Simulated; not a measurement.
**GaBGeH+ (triplet): inputs that go wrong**

3 inputs are run for GaBGeH+ (triplet) as typed; the log has to tell whether the result can be used and what must change.

Method: the settings change from run to run; program: unnamed code, Gaussian basis.

28 further runs of the same task are left out: 4 for a known fault of the program, 8 that didn't finish, 16 set aside as unsound or not needed. Runs told in other sessions of the task aren't counted.

### Step 1. The geometry

The geometry is a PBE0/def2-TZVP stationary point (not a proven minimum) of the parent state, kept for this charge and spin. No spin-orbit coupling is included. The filled d shell of Ge, Ga may be among the frozen orbitals whatever the setting's name suggests.

4 atoms, charge 1, spin multiplicity 3.

Atoms are counted from 1 here; the program's logs count them from 0.

Bond lengths: B1–Ge2 1.894 Å, B1–Ga3 1.989 Å, Ge2–Ga3 2.532 Å, Ga3–H4 1.555 Å. Angles: Ge2–B1–Ga3 81.4°, B1–Ge2–Ga3 51.0°, B1–Ga3–Ge2 47.7°, B1–Ga3–H4 159.5°, Ge2–Ga3–H4 152.8°.

### Step 2. Try 1

in.yaml

```yaml
crystal:
  periodic: [false, false, false]
  atoms:
    - {symbol: B, position_ang: [0.000000, -1.370482, 0.096984]}
    - {symbol: Ge, position_ang: [0.000000, 0.130907, 1.251342]}
    - {symbol: Ga, position_ang: [0.000000, 0.065420, -1.279968]}
    - {symbol: H, position_ang: [0.000000, 0.739999, -2.681488]}
basis:
  gaussian: {orbitals: cc-pVDZ}
total_charge: 1
magnetization: {spin_polarized: false, initial_magnetization: 2}
correlation: {active_space: {window: {electrons: 4, orbitals: 4}, states: [{multiplicity: 3, weights: [1, 1]}], root: 2}}
```

Launch:

```sh
dft run in.yaml --threads 1 --pin off --events-out ev --progress --plain --max-ram 2393MiB
```

What it wrote:

```text
Error: the active space averages no state 2, counted from zero
```

Wall time 0.03 s (1 thread of Arm Neoverse N1, shared host).

What is wrong: The run was refused. The root asked for lies beyond the states averaged. Cure: average more states or name a lower root.

### Step 3. Try 2

in.yaml

```yaml
crystal:
  periodic: [false, false, false]
  atoms:
    - {symbol: B, position_ang: [0.000000, -1.370482, 0.096984]}
    - {symbol: Ge, position_ang: [0.000000, 0.130907, 1.251342]}
    - {symbol: Ga, position_ang: [0.000000, 0.065420, -1.279968]}
    - {symbol: H, position_ang: [0.000000, 0.739999, -2.681488]}
basis:
  gaussian: {orbitals: cc-pVDZ}
total_charge: 1
magnetization: {spin_polarized: true, initial_magnetization: 2}
correlation: {method: bccd, electrons: outside_noble_gas, diis_vectors: 4}
nroots: 3
output: {forces: true}
```

Same command.

What it wrote:

```text
Error: YAML parse error: error: line 13 column 1: unknown field `nroots`, expected one of crystal, accuracy, basis, kpoints, hamiltonian, magnetization, projection, total_charge, correlation, batch, efield, external_charges, scf, relax, neb, saddle, md, ramp, phonons, dielectric, real_time, elastic, magnetic_configurations, gw, evaluate, workflow, output, checkpoint, execution
  --> <input>:13:1
   |
11 | magnetization: {spin_polarized: true, initial_magnetization: 2}
12 | correlation: {method: bccd, electrons: outside_noble_gas, diis_ve…
13 | nroots: 3
   | ^ unknown field `nroots`, expected one of crystal, accuracy, basis, kpoints, hamiltonian, magnetization, projection, total_charge, correlation, batch, efield, external_charges, scf, relax, neb, saddle, md, ramp, phonons, dielectric, real_time, elastic, magnetic_configurations, gw, evaluate, workflow, output, checkpoint, execution
14 | output: {forces: true}
   |
```

It took 0.03 s on 1 thread of Arm Neoverse N1, shared host.

Diagnosis: The run was refused. The input holds a key that the program doesn't read here. Fix: remove it or spell it as the reference does.

### Step 4. Try 3

in.yaml

```yaml
crystal:
  periodic: [false, false, false]
  atoms:
    - {symbol: B, position_ang: [0.000000, -1.370482, 0.096984]}
    - {symbol: Ge, position_ang: [0.000000, 0.130907, 1.251342]}
    - {symbol: Ga, position_ang: [0.000000, 0.065420, -1.279968]}
    - {symbol: H, position_ang: [0.000000, 0.739999, -2.681488]}
basis:
  gaussian: {orbitals: cc-pVDZ}
total_charge: 1
magnetization: {spin_polarized: false, initial_magnetization: 2}
correlation: {method: fic_mrcisd_q, electrons: outside_noble_gas, active_space: {window: {electrons: 16, orbitals: 14}}}
accuracy: high
```

Same command.

What it wrote:

```text
Functional definition: HF
  name "HF"
  cite "Fock, Z. Phys. 61, 126 (1930) doi:10.1007/BF01340294"
  parent pbe
  exchange = exact_x
  correlation = 0
1560 factors; integrals over basis functions are off by at most 4.4e-9 eV
mean field evaluation 1: about -109482.2680 eV, gradient 1.4e1 eV
mean field evaluation 2: about -109482.3290 eV, gradient 1.4e1 eV
mean field evaluation 4: about -109483.3161 eV, gradient 3.1e0 eV
mean field evaluation 8: about -109483.4038 eV, gradient 4.4e-1 eV
mean field evaluation 16: about -109483.4412 eV, gradient 1.5e-5 eV
mean field evaluation 32: about -109482.6307 eV, gradient 4.1e0 eV
mean field -109483.44121202 eV, -4023.4422539999 hartree, gradient 2.6e-8 eV, S^2 2.000000; 5 other end points of the search recorded, 0 dependent functions left out
reference -109483.44121202 eV, -4023.4422539999 hartree; 35, 33 occupied and 38, 40 virtual orbitals, 1560 factors
Error: with the contracted functions of a state the run needs 3.10 GiB of memory, and 2.33 GiB are given
refused for memory
```

Run time: 13 s. Hardware: 1 thread of Arm Neoverse N1, shared host.

Diagnosis: The program refused it for memory. The method needs more than --max-ram allows. Cure: a smaller space or basis, or more memory.

### Step 5. Summary

| try | level | ended | cause | time |
| --- | --- | --- | --- | --- |
| 1 | CASSCF(4,4)/cc-pVDZ | refused | the root asked for lies beyond the states averaged | 0.03 s |
| 2 | BCCD on UHF/cc-pVDZ | refused | the input holds a key that the program doesn't read here | 0.03 s |
| 3 | MRCISD+Q(16,14)/cc-pVDZ | out of memory | the method needs more than --max-ram allows | 13 s |

2 refused, 1 out of memory.
